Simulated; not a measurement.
**HOSeSi− (SMILES O=[Si-][SeH]): one structure at several levels**

A test off equilibrium: a structure displaced at random from a GFN2-xTB minimum is computed at several levels, and each is set against CCSD(T).

Computed with an electronic-structure code, Gaussian basis. Level: single points in def2-TZVPPD.

Cores are frozen in the correlated methods. Filled d shells of the heavier atoms are correlated.

**1. The system as given**

4 atoms, charge -1, spin multiplicity 1.

Atoms are counted from 1 here; the program's logs count them from 0.

Bond lengths: O1–Si2 1.583 Å, Se3–H4 1.343 Å.

As a file:

| atom | x (Å) | y (Å) | z (Å) |
| --- | --- | --- | --- |
| O1 | -1.0318 | 0.6566 | 1.2703 |
| Si2 | -1.4261 | -0.4944 | 0.2576 |
| Se3 | 1.1614 | -0.6457 | -1.1976 |
| H4 | 1.3930 | 0.3767 | -0.3580 |

**2. CCSD(T)/def2-TZVPPD**

Contents of run/in.yaml:

```yaml
crystal:
  periodic: [false, false, false]
  atoms:
    - {symbol: O, position_ang: [-1.031800, 0.656600, 1.270300]}
    - {symbol: Si, position_ang: [-1.426100, -0.494400, 0.257600]}
    - {symbol: Se, position_ang: [1.161400, -0.645700, -1.197600]}
    - {symbol: H, position_ang: [1.393000, 0.376700, -0.358000]}
basis:
  gaussian: {orbitals: "def2-TZVPPD.json"}
total_charge: -1
correlation: {method: ccsd_t}
output: {forces: true}
```

The basis file named in the input lies beside it (Basis Set Exchange, JSON).

No record of the launch command was kept for these runs.

The log of the run (excerpt; [...] marks lines left out):

```text
Functional definition: HF
  name "HF"
  cite "Fock, Z. Phys. 61, 126 (1930) doi:10.1007/BF01340294"
  parent pbe
[...]
976 factors; integrals over basis functions are off by at most 9.1e-4 eV
[...]
mean field -75220.91631471 eV, -2764.3176879973 hartree, gradient 2.3e-6 eV, S^2 0.000000; 0 other end points of the search recorded, 0 dependent functions left out
15 core orbitals not correlated: weight in the atoms' cores, before any rotation towards them, 1.000 or more for the frozen orbitals, at most 0.000 for the correlated occupied ones
reference -75220.91631471 eV, -2764.3176879973 hartree; 14, 14 occupied and 133, 133 virtual orbitals, 976 factors
second order -17.39358128 eV of doubles, -0.00000000 eV of singles
cycle   1  -16.86039152 eV  change    5.3e-1 eV  update   1.4e-1
[...]
cycle  14  -17.55516146 eV  change    1.6e-6 eV  update   1.5e-6
perturbative correction -0.84989744 eV, -0.0312331549 hartree
[...]
working
Total energy: -75239.32137361 eV, -2764.9940614366 hartree
Atom 0 at    -1.031800     0.656600     1.270300 Å, force    -0.681933    -1.203893    -0.937090 eV/Å
Atom 1 at    -1.426100    -0.494400     0.257600 Å, force     1.383383     1.271141     0.657115 eV/Å
Atom 2 at     1.161400    -0.645700    -1.197600 Å, force    -1.347081    -2.787508    -1.953551 eV/Å
Atom 3 at     1.393000     0.376700    -0.358000 Å, force     0.645631     2.720261     2.233526 eV/Å
Dipole moment:    -0.089807    -0.303612    -0.276795 e Å
```

It took 93 s on 4 threads, shared host; peak memory 2.1 GiB.

**3. PBE0-D4/def2-TZVPPD**

Changes to run/in.yaml since step 2:

```diff
@@ -10,3 +10,3 @@
 total_charge: -1
-correlation: {method: ccsd_t}
-output: {forces: true}
+hamiltonian: {xc: pbe0, dispersion: d4}
+output: {forces: true, orbitals: {seedname: orbitals}}
```

The log in run was not kept; the run's report gives a total energy of -75280.623841 eV.

Run time: 1.5 s. Hardware: 4 threads, shared host; peak memory 0.37 GiB.

**4. wB97M-V/def2-TZVPPD**

Changes to run/in.yaml since step 3:

```diff
@@ -10,3 +10,3 @@
 total_charge: -1
-hamiltonian: {xc: pbe0, dispersion: d4}
-output: {forces: true, orbitals: {seedname: orbitals}}
+hamiltonian: {xc: {name: wB97M-V}}
+output: {forces: true}
```

The log in run was not kept; the run's report gives a total energy of -75289.255339 eV.

Wall time 4.4 s (4 threads, shared host); peak memory 0.47 GiB.

**5. r2SCAN-D4/def2-TZVPPD**

Changes to run/in.yaml since step 4:

```diff
@@ -10,3 +10,3 @@
 total_charge: -1
-hamiltonian: {xc: {name: wB97M-V}}
+hamiltonian: {xc: r2scan, dispersion: d4}
 output: {forces: true}
```

The log in run was not kept; the run's report gives a total energy of -75291.876923 eV.

Run time: 2 s. Hardware: 4 threads, shared host; peak memory 0.22 GiB.

**6. PBE-D4/def2-TZVPPD**

Changes to run/in.yaml since step 5:

```diff
@@ -10,3 +10,3 @@
 total_charge: -1
-hamiltonian: {xc: r2scan, dispersion: d4}
+hamiltonian: {xc: pbe, dispersion: d4}
 output: {forces: true}
```

The log in run was not kept; the run's report gives a total energy of -75278.233277 eV.

Wall time 1.1 s (4 threads, shared host); peak memory 0.2 GiB.

**7. r2SCAN0-D4/def2-TZVPPD**

Changes to run/in.yaml since step 6:

```diff
@@ -10,3 +10,3 @@
 total_charge: -1
-hamiltonian: {xc: pbe, dispersion: d4}
+hamiltonian: {xc: {name: r2SCAN0}, dispersion: d4}
 output: {forces: true}
```

The log of the run (excerpt; [...] marks lines left out):

```text
Functional definition: r2SCAN0
  name "r2SCAN0"
  cite "Bursch, Neugebauer, Ehlert & Grimme, J. Chem. Phys. 156, 134105 (2022) doi:10.1063/5.0086040"
  cite "Furness, Kaplan, Ning, Perdew & Sun, J. Phys. Chem. Lett. 11, 8208 (2020) doi:10.1021/acs.jpclett.0c02405"
  cite "Furness, Kaplan, Ning, Perdew & Sun, J. Phys. Chem. Lett. 11, 9248 (2020) doi:10.1021/acs.jpclett.0c03077"
  parent r2scan
[...]
1018 factors; their error is unknown
[...]
mean field -75290.99603503 eV, -2766.8930702174 hartree, gradient 3.2e-5 eV, S^2 0.000000; 0 other end points of the search recorded, 0 dependent functions left out
[...]
reference -75290.99604917 eV, -2766.8930707370 hartree; 29, 29 occupied and 133, 133 virtual orbitals, 1018 factors
Total energy: -75291.02483451 eV, -2766.8941285788 hartree
Atom 0 at    -1.031800     0.656600     1.270300 Å, force    -0.935139    -1.913166    -1.558260 eV/Å
Atom 1 at    -1.426100    -0.494400     0.257600 Å, force     1.722832     1.977067     1.231779 eV/Å
Atom 2 at     1.161400    -0.645700    -1.197600 Å, force    -1.427978    -2.728685    -1.860366 eV/Å
Atom 3 at     1.393000     0.376700    -0.358000 Å, force     0.640285     2.664785     2.186846 eV/Å
Dipole moment:    -0.028777    -0.312835    -0.318213 e Å
```

Wall time 2.5 s (4 threads, shared host); peak memory 0.39 GiB.

**8. CAM-B3LYP-D4/def2-TZVPPD**

Changes to run/in.yaml since step 7:

```diff
@@ -10,3 +10,3 @@
 total_charge: -1
-hamiltonian: {xc: {name: r2SCAN0}, dispersion: d4}
+hamiltonian: {xc: {name: CAM-B3LYP}, dispersion: d4}
 output: {forces: true}
```

The log of the run (excerpt; [...] marks lines left out):

```text
Functional definition: CAM-B3LYP
  name "CAM-B3LYP"
  cite "Yanai, Tew & Handy, Chem. Phys. Lett. 393, 51 (2004) doi:10.1016/j.cplett.2004.06.011"
  cite "Iikura, Tsuneda, Yanai & Hirao, J. Chem. Phys. 115, 3540 (2001) doi:10.1063/1.1383587"
  cite "Becke, Phys. Rev. A 38, 3098 (1988) doi:10.1103/PhysRevA.38.3098"
  cite "Lee, Yang & Parr, Phys. Rev. B 37, 785 (1988) doi:10.1103/PhysRevB.37.785"
  cite "Vosko, Wilk & Nusair, Can. J. Phys. 58, 1200 (1980) doi:10.1139/p80-159"
[...]
  # Exact exchange under (alpha + beta erf(omega r))/r, Becke's under what is left of 1/r.
[...]
1002 factors; their error is unknown
250 factors; integrals over basis functions are off by at most 4.4e-5 eV
[...]
mean field -75296.78998805 eV, -2767.1059940633 hartree, gradient 7.0e-5 eV, S^2 0.000000; 0 other end points of the search recorded, 0 dependent functions left out
[...]
reference -75296.79009822 eV, -2767.1059981121 hartree; 29, 29 occupied and 133, 133 virtual orbitals, 1002 factors
Total energy: -75296.88559828 eV, -2767.1095076745 hartree
Atom 0 at    -1.031800     0.656600     1.270300 Å, force    -0.916192    -1.852422    -1.502934 eV/Å
Atom 1 at    -1.426100    -0.494400     0.257600 Å, force     1.587483     1.915246     1.234681 eV/Å
Atom 2 at     1.161400    -0.645700    -1.197600 Å, force    -1.347131    -2.787212    -1.955270 eV/Å
Atom 3 at     1.393000     0.376700    -0.358000 Å, force     0.675840     2.724389     2.223523 eV/Å
Dipole moment:    -0.101826    -0.338482    -0.308099 e Å
```

Wall time 1.8 s (4 threads, shared host); peak memory 0.42 GiB.

**9. Side by side**

| method | RMS force component (eV/Å) | RMS error against CCSD(T) (eV/Å) | angle to CCSD(T) forces (°) |
| --- | --- | --- | --- |
| CCSD(T) | 1.657 | reference | reference |
| PBE0-D4 | 1.807 | 0.230 | 5.8 |
| wB97M-V | 1.798 | 0.287 | 8.3 |
| r2SCAN-D4 | 1.706 | 0.074 | 1.9 |
| PBE-D4 | 1.710 | 0.268 | 8.9 |
| r2SCAN0-D4 | 1.839 | 0.400 | 11.7 |
| CAM-B3LYP-D4 | 1.836 | 0.364 | 10.4 |

What each level took, beside its miss in the forces (shared host):

| method | time | RMS force error (eV/Å) |
| --- | --- | --- |
| CCSD(T) | 93 s | 0 |
| PBE0-D4 | 1.5 s | 0.230 |
| wB97M-V | 4.4 s | 0.287 |
| r2SCAN-D4 | 2 s | 0.074 |
| PBE-D4 | 1.1 s | 0.268 |
| r2SCAN0-D4 | 2.5 s | 0.400 |
| CAM-B3LYP-D4 | 1.8 s | 0.364 |

**10. Summary of results**

```
              quantity                                                                                                   value
   RMS force component                                                                    1.657 to 1.839 eV/Å over the methods
       RMS force error  PBE0-D4 0.230, wB97M-V 0.287, r2SCAN-D4 0.074, PBE-D4 0.268, r2SCAN0-D4 0.400, CAM-B3LYP-D4 0.364 eV/Å
HOMO and LUMO, PBE0-D4                                                                                       -1.43 and 2.73 eV
         T1 diagnostic                                                                                                   0.018
```

In words: The forces of r2SCAN-D4 come nearest to CCSD(T), those of r2SCAN0-D4 are farthest. Frozen-core CCSD(T) forces in triple zeta carry basis errors of their own, and this is one geometry, so small gaps rank nothing.
